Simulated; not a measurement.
# CF4: one candidate structure, part 2 of 3

Where does CF4 go from the start given, structure listed in a database for this formula (C2/c, No. 15)?

DFT PBE, scalar-relativistic, plane waves, PAW. The steps go on from the part before.

## Step 3: Relaxing cell and atoms

input.yaml reads:

```yaml
crystal:
  lattice:
    - [4.1292085996, -2.0914402508, 0.0]
    - [4.1292085996, 2.0914402508, 0.0]
    - [-4.1177585202, 0.0, 7.1125039487]
  atoms:
    - { symbol: C, position: [0.93013234, 0.06986766, 0.25] }
    - { symbol: C, position: [0.06986766, 0.93013234, 0.75] }
    - { symbol: F, position: [0.26209899, 0.03449705, 0.29428399] }
    - { symbol: F, position: [0.96550295, 0.73790101, 0.20571601] }
    - { symbol: F, position: [0.73790101, 0.96550295, 0.70571601] }
    - { symbol: F, position: [0.03449705, 0.26209899, 0.79428399] }
    - { symbol: F, position: [0.21923244, 0.71085973, 0.60347829] }
    - { symbol: F, position: [0.28914027, 0.78076756, 0.89652171] }
    - { symbol: F, position: [0.78076756, 0.28914027, 0.39652171] }
    - { symbol: F, position: [0.71085973, 0.21923244, 0.10347829] }
basis:
  ecutwfc: 420
kpoints:
  mp_grid: { grid: [6, 6, 4] }
hamiltonian:
  xc: pbe
scf:
  occupations: { method: gaussian, width: 0.02 }
output:
  forces: true
  stress: true
  eigenvalues: true
relax:
  adjacent_minimum: "off"
  f_tol: 0.01
  max_steps: 80
  cell: { stress_tol: 0.05 }
```

On the command line:

```bash
dft run input.yaml --threads 1 --pin off --max-ram 2560MiB --backend cpu --events-out ev --progress --plain --runs-dir out
```

Output:

```text
Warning: RAYON_NUM_THREADS=1 ignored (pool sized by the plan → 1); use --threads N
Engine: dft, aarch64-unknown-linux-gnu
Pseudopotentials: kind: paw
Pseudopotential: C, paw, valence charge 4, recommended cutoff 420 eV (normal), C.paw
Pseudopotential: F, paw, valence charge 7, recommended cutoff 420 eV (normal), F.paw
Functional definition: PBE
  parameter kappa = 0.804
  parameter beta = 0.06672455060314922
  exchange = pbe_x(kappa = kappa, mu = beta*pi^2/3)
  correlation = pbe_c(beta = beta)
Crystal: 10 atoms, lattice volume = 122.847 Å³
Basis set: ecut = 420 eV, 2401 PW (Γ), exchange–correlation on 64×64×120 points (8 copies of the dense FFT grid, shifted against one another)
Bands: 42, of which v1, the nominal top of the filled ones, is band 32 counted from 1 (31 counted from 0)
Symmetry: 4 space group operations
Space group: C2/c (ITA 15), of the structure as read, at distance tolerance 5.0e-5 Å
k-points: 47 of 144
Non-local potential: C, projectors of the file, l = 0: 2, l = 1: 2, l = 2: 1
Non-local potential: F, projectors of the file, l = 0: 2, l = 1: 2, l = 2: 1
PAW form: soft (Blöchl's): semilocal exchange-correlation on the pseudo side does not see the compensation charge
PAW one-centre angular grid: C, 110 points (default); XC on 64 Gauss nodes
PAW one-centre angular grid: F, 110 points (default); XC on 64 Gauss nodes
Initial density: superposition of atomic densities (neutral atoms: chi_scale 0, normalization atom), corrected by the library's trained network
Initial wavefunctions: pseudopotential atomic-orbital guess
Functional: x = pbe(κ = 0.804, μ = 0.2195149727645171), c = pbe(β = 0.06672455060314922)
SCF iter   1: F=—  HF=-6965.233915 eV  |F-HF|=—  |Δ(HF+E_count)|=         —  Δρ=3.68e-3  dr2=8.96e-3  ethr=1.77e-3  ⟨swp⟩=6.7  Hψ=8291  notcnv=0  defer=4
preconditioner: auto → Resta (q_TF=auto, 2.447 Å⁻¹)  ε∞=2.7  [insulator: Δε(μ)=9.543 eV  Ē_g=20.845 eV  σ=0.020 eV  W_gap=1.00  n_scr=30 (ndim 8)  ℏωp=26.8 eV  f_vac=0.235  D(μ)=0.00/eV (n_scr^D=0)  ε∞_Penn≈2.7]
SCF iter   2: F=—  HF=-6965.235365 eV  |F-HF|=—  |Δ(HF+E_count)|=   1.45e-3  Δρ=1.52e-3  dr2=1.58e-3  ethr=1.40e-5  ⟨swp⟩=2.2  Hψ=3928  notcnv=0  defer=94
SCF iter   3: F=—  HF=-6965.236275 eV  |F-HF|=—  |Δ(HF+E_count)|=   9.11e-4  Δρ=6.51e-4  dr2=3.25e-4  ethr=2.47e-6  ⟨swp⟩=2.1  Hψ=3247  notcnv=0  defer=94
SCF iter   4: F=—  HF=-6965.236597 eV  |F-HF|=—  |Δ(HF+E_count)|=   3.21e-4  Δρ=1.28e-4  dr2=1.48e-5  ethr=5.08e-7  ⟨swp⟩=2.2  Hψ=3118  notcnv=0  defer=94
SCF iter   5: F=—  HF=-6965.236592 eV  |F-HF|=—  |Δ(HF+E_count)|=   4.95e-6  Δρ=2.00e-5  dr2=3.06e-7  ethr=2.32e-8  ⟨swp⟩=2.0  Hψ=2882  notcnv=0  defer=94
SCF iter   6: F=-6965.236593 eV  HF=-6965.236593 eV  |F-HF|=3.85e-8  |Δ(HF+E_count)|=   9.20e-7  Δρ=5.57e-6  dr2=2.27e-8  ethr=1.56e-10  ⟨swp⟩=8.8  Hψ=8127  notcnv=0
SCF 1 converged in 6 iterations: F = -6965.236593 eV  dr2 = 2.27e-8
relax step   1: F+E_penalty+E_count = -6965.23659254 eV  Δ(F+E_penalty+E_count) = +0.000e0 eV  max|allowed force component| = 4.156e-2 eV/Å  Δτ_max = 0.0000 Å  P = +2.502 GPa  Ω = 122.847 Å³  (6 SCF iters, dr2 threshold 1.00e-7 eV, accepted)
[... from here on, the SCF cycles and remarks between the steps are left out ...]
relax step   2: F+E_penalty+E_count = -6965.17290819 eV  Δ(F+E_penalty+E_count) = +6.368e-2 eV  max|allowed force component| = 1.892e-1 eV/Å  Δτ_max = 0.0693 Å  P = -0.870 GPa  Ω = 141.041 Å³  energy of the carried Pulay correction = -9.105e-2 eV  (7 SCF iters, dr2 threshold 1.00e-6 eV, accepted)
relax step   3: F+E_penalty+E_count = -6965.26238812 eV  Δ(F+E_penalty+E_count) = -8.948e-2 eV  max|allowed force component| = 9.977e-3 eV/Å  Δτ_max = 0.0390 Å  P = +0.245 GPa  Ω = 132.196 Å³  energy of the carried Pulay correction = -4.840e-2 eV  (6 SCF iters, dr2 threshold 1.00e-6 eV, accepted)
relax step   4: F+E_penalty+E_count = -6965.25861736 eV  Δ(F+E_penalty+E_count) = +3.771e-3 eV  max|allowed force component| = 9.506e-3 eV/Å  Δτ_max = 0.0046 Å  P = +0.091 GPa  Ω = 133.125 Å³  energy of the carried Pulay correction = -5.302e-2 eV  (5 SCF iters, dr2 threshold 1.82e-7 eV, accepted)
relax step   5: F+E_penalty+E_count = -6965.25742705 eV  Δ(F+E_penalty+E_count) = +1.190e-3 eV  max|allowed force component| = 4.495e-2 eV/Å  Δτ_max = 0.0138 Å  P = -0.233 GPa  Ω = 133.365 Å³  energy of the carried Pulay correction = -5.421e-2 eV  (7 SCF iters, dr2 threshold 2.86e-8 eV, rejected (line search))
relax step   6: F+E_penalty+E_count = -6965.25831005 eV  Δ(F+E_penalty+E_count) = +3.073e-4 eV  max|allowed force component| = 4.762e-3 eV/Å  Δτ_max = 0.0069 Å  P = +0.036 GPa  Ω = 133.222 Å³  energy of the carried Pulay correction = -5.350e-2 eV  (8 SCF iters, accepted)
relax step   7: F+E_penalty+E_count = -6965.25734683 eV  Δ(F+E_penalty+E_count) = +9.632e-4 eV  max|allowed force component| = 5.718e-2 eV/Å  Δτ_max = 0.0118 Å  P = -0.258 GPa  Ω = 133.376 Å³  energy of the carried Pulay correction = -5.426e-2 eV  (7 SCF iters, dr2 threshold 8.11e-9 eV, rejected (line search))
relax step   8: F+E_penalty+E_count = -6965.25812480 eV  Δ(F+E_penalty+E_count) = +1.853e-4 eV  max|allowed force component| = 1.946e-3 eV/Å  Δτ_max = 0.0059 Å  P = +0.009 GPa  Ω = 133.279 Å³  energy of the carried Pulay correction = -5.378e-2 eV  (8 SCF iters, accepted)
relax step   9: F+E_penalty+E_count = -6965.34934297 eV  Δ(F+E_penalty+E_count) = -9.122e-2 eV  max|allowed force component| = 4.407e-3 eV/Å  Δτ_max = 0.0000 Å  P = +1.230 GPa  Ω = 133.279 Å³  stress off target by 1.26e0 GPa  SCF on the basis re-selected at this cell (its energy is not comparable with the rows above)  (7 SCF iters)
relax step  10: F+E_penalty+E_count = -6965.35268329 eV  Δ(F+E_penalty+E_count) = -3.340e-3 eV  max|allowed force component| = 1.657e-2 eV/Å  Δτ_max = 0.0149 Å  P = +0.791 GPa  Ω = 137.826 Å³  energy of the carried Pulay correction = -2.613e-2 eV  (5 SCF iters, dr2 threshold 1.00e-6 eV, accepted)
relax step  11: F+E_penalty+E_count = -6965.31941342 eV  Δ(F+E_penalty+E_count) = +3.327e-2 eV  max|allowed force component| = 1.883e-2 eV/Å  Δτ_max = 0.0237 Å  P = +0.290 GPa  Ω = 144.949 Å³  energy of the carried Pulay correction = -8.233e-2 eV  (6 SCF iters, dr2 threshold 1.00e-6 eV, accepted)
relax step  12: F+E_penalty+E_count = -6965.29624712 eV  Δ(F+E_penalty+E_count) = +2.317e-2 eV  max|allowed force component| = 7.792e-3 eV/Å  Δτ_max = 0.0193 Å  P = -0.011 GPa  Ω = 147.426 Å³  energy of the carried Pulay correction = -1.071e-1 eV  (6 SCF iters, dr2 threshold 2.27e-7 eV, accepted)
relax step  13: F+E_penalty+E_count = -6965.42443624 eV  Δ(F+E_penalty+E_count) = -1.282e-1 eV  max|allowed force component| = 7.948e-3 eV/Å  Δτ_max = 0.0000 Å  P = +0.506 GPa  Ω = 147.426 Å³  stress off target by 5.45e-1 GPa  SCF on the basis re-selected at this cell (its energy is not comparable with the rows above)  (7 SCF iters)
relax step  14: F+E_penalty+E_count = -6965.40496021 eV  Δ(F+E_penalty+E_count) = +1.948e-2 eV  max|allowed force component| = 2.664e-2 eV/Å  Δτ_max = 0.0282 Å  P = +0.367 GPa  Ω = 153.682 Å³  energy of the carried Pulay correction = -3.470e-2 eV  (6 SCF iters, dr2 threshold 7.44e-7 eV, accepted)
relax step  15: F+E_penalty+E_count = -6965.34536559 eV  Δ(F+E_penalty+E_count) = +5.959e-2 eV  max|allowed force component| = 3.419e-1 eV/Å  Δτ_max = 0.0120 Å  P = -1.513 GPa  Ω = 160.055 Å³  energy of the carried Pulay correction = -8.482e-2 eV  (6 SCF iters, dr2 threshold 3.72e-7 eV, rejected (line search))
relax step  16: F+E_penalty+E_count = -6965.38464885 eV  Δ(F+E_penalty+E_count) = +2.031e-2 eV  max|allowed force component| = 2.151e-3 eV/Å  Δτ_max = 0.0083 Å  P = +0.115 GPa  Ω = 157.032 Å³  energy of the carried Pulay correction = -5.892e-2 eV  (8 SCF iters, accepted)
relax step  17: F+E_penalty+E_count = -6965.36198305 eV  Δ(F+E_penalty+E_count) = +2.267e-2 eV  max|allowed force component| = 4.656e-3 eV/Å  Δτ_max = 0.0089 Å  P = +0.019 GPa  Ω = 159.809 Å³  energy of the carried Pulay correction = -8.255e-2 eV  (7 SCF iters, dr2 threshold 3.42e-8 eV, accepted)
relax step  18: F+E_penalty+E_count = -6965.45263401 eV  Δ(F+E_penalty+E_count) = -9.065e-2 eV  max|allowed force component| = 1.360e-3 eV/Å  Δτ_max = 0.0000 Å  P = +0.226 GPa  Ω = 159.809 Å³  stress off target by 2.50e-1 GPa  SCF on the basis re-selected at this cell (its energy is not comparable with the rows above)  (7 SCF iters)
relax step  19: F+E_penalty+E_count = -6965.43036069 eV  Δ(F+E_penalty+E_count) = +2.227e-2 eV  max|allowed force component| = 8.042e-3 eV/Å  Δτ_max = 0.0162 Å  P = +0.102 GPa  Ω = 165.335 Å³  energy of the carried Pulay correction = -2.725e-2 eV  (6 SCF iters, dr2 threshold 1.56e-7 eV, accepted)
relax step  20: F+E_penalty+E_count = -6965.41427695 eV  Δ(F+E_penalty+E_count) = +1.608e-2 eV  max|allowed force component| = 8.360e-2 eV/Å  Δτ_max = 0.0068 Å  P = -0.369 GPa  Ω = 167.908 Å³  energy of the carried Pulay correction = -4.290e-2 eV  (7 SCF iters, dr2 threshold 3.39e-8 eV, rejected (line search))
relax step  21: F+E_penalty+E_count = -6965.42293032 eV  Δ(F+E_penalty+E_count) = +7.430e-3 eV  max|allowed force component| = 4.124e-3 eV/Å  Δτ_max = 0.0036 Å  P = +0.049 GPa  Ω = 166.668 Å³  energy of the carried Pulay correction = -3.510e-2 eV  (8 SCF iters, accepted)
relax step  22: F+E_penalty+E_count = -6965.41591273 eV  Δ(F+E_penalty+E_count) = +7.018e-3 eV  max|allowed force component| = 7.940e-4 eV/Å  Δτ_max = 0.0039 Å  P = -0.001 GPa  Ω = 167.803 Å³  energy of the carried Pulay correction = -4.222e-2 eV  (6 SCF iters, dr2 threshold 7.07e-9 eV, accepted)
relax step  23: F+E_penalty+E_count = -6965.46067122 eV  Δ(F+E_penalty+E_count) = -4.476e-2 eV  max|allowed force component| = 1.354e-3 eV/Å  Δτ_max = 0.0000 Å  P = +0.097 GPa  Ω = 167.803 Å³  stress off target by 1.16e-1 GPa  SCF on the basis re-selected at this cell (its energy is not comparable with the rows above)  (7 SCF iters)
relax step  24: F+E_penalty+E_count = -6965.44626629 eV  Δ(F+E_penalty+E_count) = +1.440e-2 eV  max|allowed force component| = 2.689e-3 eV/Å  Δτ_max = 0.0094 Å  P = +0.026 GPa  Ω = 171.399 Å³  energy of the carried Pulay correction = -1.588e-2 eV  (6 SCF iters, dr2 threshold 3.37e-8 eV, accepted)
relax step  25: F+E_penalty+E_count = -6965.43978878 eV  Δ(F+E_penalty+E_count) = +6.478e-3 eV  max|allowed force component| = 2.003e-3 eV/Å  Δτ_max = 0.0038 Å  P = +0.004 GPa  Ω = 172.717 Å³  energy of the carried Pulay correction = -2.246e-2 eV  (8 SCF iters, accepted)
relax step  26: F+E_penalty+E_count = -6965.46314989 eV  Δ(F+E_penalty+E_count) = -2.336e-2 eV  max|allowed force component| = 2.176e-3 eV/Å  Δτ_max = 0.0000 Å  P = +0.053 GPa  Ω = 172.717 Å³  stress off target by 6.96e-2 GPa  SCF on the basis re-selected at this cell (its energy is not comparable with the rows above)  (7 SCF iters)
relax step  27: F+E_penalty+E_count = -6965.45353388 eV  Δ(F+E_penalty+E_count) = +9.616e-3 eV  max|allowed force component| = 1.836e-3 eV/Å  Δτ_max = 0.0072 Å  P = +0.015 GPa  Ω = 175.152 Å³  energy of the carried Pulay correction = -1.008e-2 eV  (7 SCF iters, dr2 threshold 1.21e-8 eV, accepted)
relax step  28: F+E_penalty+E_count = -6965.46366729 eV  Δ(F+E_penalty+E_count) = -1.013e-2 eV  max|allowed force component| = 1.580e-3 eV/Å  Δτ_max = 0.0000 Å  P = +0.037 GPa  Ω = 175.152 Å³  stress off target by 5.21e-2 GPa  SCF on the basis re-selected at this cell (its energy is not comparable with the rows above)  (5 SCF iters)
relax step  29: F+E_penalty+E_count = -6965.45699924 eV  Δ(F+E_penalty+E_count) = +6.668e-3 eV  max|allowed force component| = 2.004e-3 eV/Å  Δτ_max = 0.0050 Å  P = +0.010 GPa  Ω = 176.863 Å³  energy of the carried Pulay correction = -6.851e-3 eV  (6 SCF iters, dr2 threshold 6.79e-9 eV, accepted)
relax step  30: F+E_penalty+E_count = -6965.46410405 eV  Δ(F+E_penalty+E_count) = -7.105e-3 eV  max|allowed force component| = 1.855e-3 eV/Å  Δτ_max = 0.0000 Å  P = +0.025 GPa  Ω = 176.863 Å³  stress off target by 3.90e-2 GPa  SCF on the basis re-selected at this cell (its energy is not comparable with the rows above)  (5 SCF iters)
basis re-selected at this cell: Δ(F+E_penalty+E_count) = -7.105e-3 eV, ΔP = +0.015 GPa vs the last step (what re-selecting the basis moved, of the pressure what is left beyond the Pulay correction that the steps carried, after the strain that the cell walked since its last selection, with what the two solves' SCF thresholds leave and, on support functions, any second-order correction that the steps lacked; it is no measure of the basis error at this ecutwfc). This SCF's stress stands 3.90e-2 GPa from its target on what of the cell is left free (relax.cell.stress_tol is 5.00e-2 GPa) and its largest allowed force component is 1.85e-3 eV/Å (relax.f_tol is 1.00e-2 eV/Å): within both
SCF converged after 5 iterations
Free energy (F): -6965.464104 eV
Harris-Foulkes:  -6965.464104 eV  (|F-HF|=1.60e-9)
Internal energy: -6965.464104 eV  (E = F + TS)
E sigma→0 (E₀):  -6965.464104 eV
Fermi energy:    -0.528158 eV
--- Per-component energies (eV) ---
  E_band       = -799.510365
  E_kinetic    = 1821.440500
  E_local      = -7555.062115  (includes V_loc(G=0)·N_el)
  E_nonlocal   = 636.710382
  E_hartree    = 2881.881521
  E_xc         = -725.701988
  E_vxc        = -926.047460  (∫ρ·V_xc dr)
  E_paw        = -1801.311358  (= ΣΔE_a)
  E_vpaw       = -540.331165  (= ΣTr[D̂ρ^β])
  E_aug_tail   = 0.016425  (compensation charges beyond the density's cutoff)
  E_ewald      = -2223.437472
  E_smearing   = -0.000000  (= −TS)
  E_closure    = 0.000000  (closes the sum)
  Σ components = -6965.464104   (vs F -6965.464104, Δ=0.00e0)
--- Forces (eV/Å), atoms counted from 1 ---
  atom   1  C     -0.00000000     0.00026215    -0.00000000
  atom   2  C      0.00000000    -0.00026215     0.00000000
  atom   3  F      0.00185472    -0.00181169     0.00092351
  atom   4  F     -0.00185472    -0.00181169    -0.00092351
  atom   5  F     -0.00185472     0.00181169    -0.00092351
  atom   6  F      0.00185472     0.00181169     0.00092351
  atom   7  F      0.00060169    -0.00166596    -0.00183353
  atom   8  F     -0.00060169    -0.00166596     0.00183353
  atom   9  F     -0.00060169     0.00166596     0.00183353
  atom  10  F      0.00060169     0.00166596    -0.00183353
  max |Σ_I F_I| component: 0.00e0 eV/Å
--- Stress (GPa, compression-positive) ---
        0.013104       0.000000       0.000373
        0.000000       0.038960      -0.000000
        0.000384      -0.000000       0.023193
  P = ⅓ Tr σ = 0.0251 GPa (0.251 kbar)
--- Band table (eV; the first three rows and the last of 47) ---
  k-point 0: bands = ["-29.2670", "-29.2498", "-26.3639", "-26.3441", "-26.3427", "-26.3396", "-26.3376", "-26.3360", "-12.9834", "-12.8818", "-10.4917", "-10.4719", "-10.4719", "-10.4624", "-10.4431", "-10.4364", "-6.8627", "-6.8194", "-6.8129", "-6.7398", "-6.4557", "-6.1733", "-6.1345", "-6.0700", "-6.0630", "-6.0505", "-5.1220", "-5.0609", "-5.0542", "-5.0166", "-5.0140", "-4.9804", "3.8979", "6.3588", "6.4826", "7.9747", "8.1267", "8.2980", "8.4450", "8.4924", "8.7917", "9.1786"]
[... 3 lines left out ...]
--- Relaxed structure (23 steps of the walk, 19 accepted, 7 SCFs on fresh bases) ---
  F+E_penalty+E_count = -6965.46410405 eV   max|allowed force component| = 1.855e-3 eV/Å   (the final SCF, on the basis selected at the relaxed cell)
  cell:  # Å, volume = 176.8626 Å³
    - [4.642508074237292, -2.380159865584101, -0.005433435031512086]
    - [4.642508074237292, 2.380159865584101, -0.005433435031512086]
    - [-4.638993657951825, 7.87831148510888e-32, 8.00832403218979]
  atoms:
    - { symbol: C, position: [0.9195643186310455, 0.08043568136895465, 0.25] }
    - { symbol: C, position: [0.08043568136895451, 0.9195643186310453, 0.75] }
    - { symbol: F, position: [0.21542092746300123, 0.05235088149394114, 0.2970661814496762] }
    - { symbol: F, position: [0.9476491185060587, 0.7845790725369985, 0.20293381855032383] }
    - { symbol: F, position: [0.7845790725369985, 0.9476491185060587, 0.7029338185503239] }
    - { symbol: F, position: [0.052350881493941126, 0.21542092746300118, 0.7970661814496766] }
    - { symbol: F, position: [0.2191038702123212, 0.7338311832019309, 0.6220014643637095] }
    - { symbol: F, position: [0.26616881679806903, 0.7808961297876787, 0.8779985356362907] }
    - { symbol: F, position: [0.7808961297876787, 0.26616881679806914, 0.37799853563629093] }
    - { symbol: F, position: [0.733831183201931, 0.21910387021232117, 0.12200146436370919] }
```

Wall time 8.1 min (1 thread of Arm Neoverse V1, shared host); peak memory 0.55 GiB.

Step by step:

```
step  energy from step 1 (eV/cell)  largest force component (eV/Å)  pressure (GPa)  volume (Å³)
   1                        0.0000                          0.0416            2.50       122.85
   2                        0.0637                          0.1892           -0.87       141.04
   3                       -0.0258                          0.0100            0.25       132.20
   4                       -0.0220                          0.0095            0.09       133.12
   5                       -0.0208                          0.0450           -0.23       133.36
   6                       -0.0217                          0.0048            0.04       133.22
   7                       -0.0208                          0.0572           -0.26       133.38
   8                       -0.0215                          0.0019            0.01       133.28
   9                       -0.1128                          0.0044            1.23       133.28
  10                       -0.1161                          0.0166            0.79       137.83
  11                       -0.0828                          0.0188            0.29       144.95
  12                       -0.0597                          0.0078           -0.01       147.43
  13                       -0.1878                          0.0079            0.51       147.43
  14                       -0.1684                          0.0266            0.37       153.68
  15                       -0.1088                          0.3419           -1.51       160.06
  16                       -0.1481                          0.0022            0.11       157.03
  17                       -0.1254                          0.0047            0.02       159.81
  18                       -0.2160                          0.0014            0.23       159.81
  19                       -0.1938                          0.0080            0.10       165.34
  20                       -0.1777                          0.0836           -0.37       167.91
  21                       -0.1863                          0.0041            0.05       166.67
  22                       -0.1793                          0.0008            0.00       167.80
  23                       -0.2241                          0.0014            0.10       167.80
  24                       -0.2097                          0.0027            0.03       171.40
  25                       -0.2032                          0.0020            0.00       172.72
  26                       -0.2266                          0.0022            0.05       172.72
  27                       -0.2169                          0.0018            0.02       175.15
  28                       -0.2271                          0.0016            0.04       175.15
  29                       -0.2204                          0.0020            0.01       176.86
  30                       -0.2275                          0.0019            0.03       176.86
```

Step 1 is the start. Steps 9, 13, 18, 23, 26, 28, 30 each repeat the geometry before them on a plane-wave basis chosen anew, so the energy can jump there without any move. Steps 5, 7, 15, 20 were tried and not accepted. The walk judges its steps with a correction for the finite basis (Pulay term) that this column leaves out, so accepted steps can climb here and lower ones be refused.

Lengths and angles in the start's conventional setting:

|  | before | after | change |
| --- | --- | --- | --- |
| a (Å) | 8.258 | 9.285 | +12.4 % |
| b (Å) | 4.183 | 4.760 | +13.8 % |
| c (Å) | 8.218 | 9.255 | +12.6 % |
| β (°) | 120.07 | 120.15 | +0.1 % |
| volume (Å³/atom) | 12.28 | 17.69 | +44.0 % |
| shortest distance (Å) | 1.333 | 1.336 | +0.3 % |
| space group (0.01 Å) | C2/c | C2/c | same |

The end holds layers, chains or molecules that no bond joins, and this functional has no dispersion term, so the space between them comes out too large.

Forces and stress were held to the start's 4 operations: a distortion of lower symmetry was not tested.

(Part 2 of 3 ends here.)
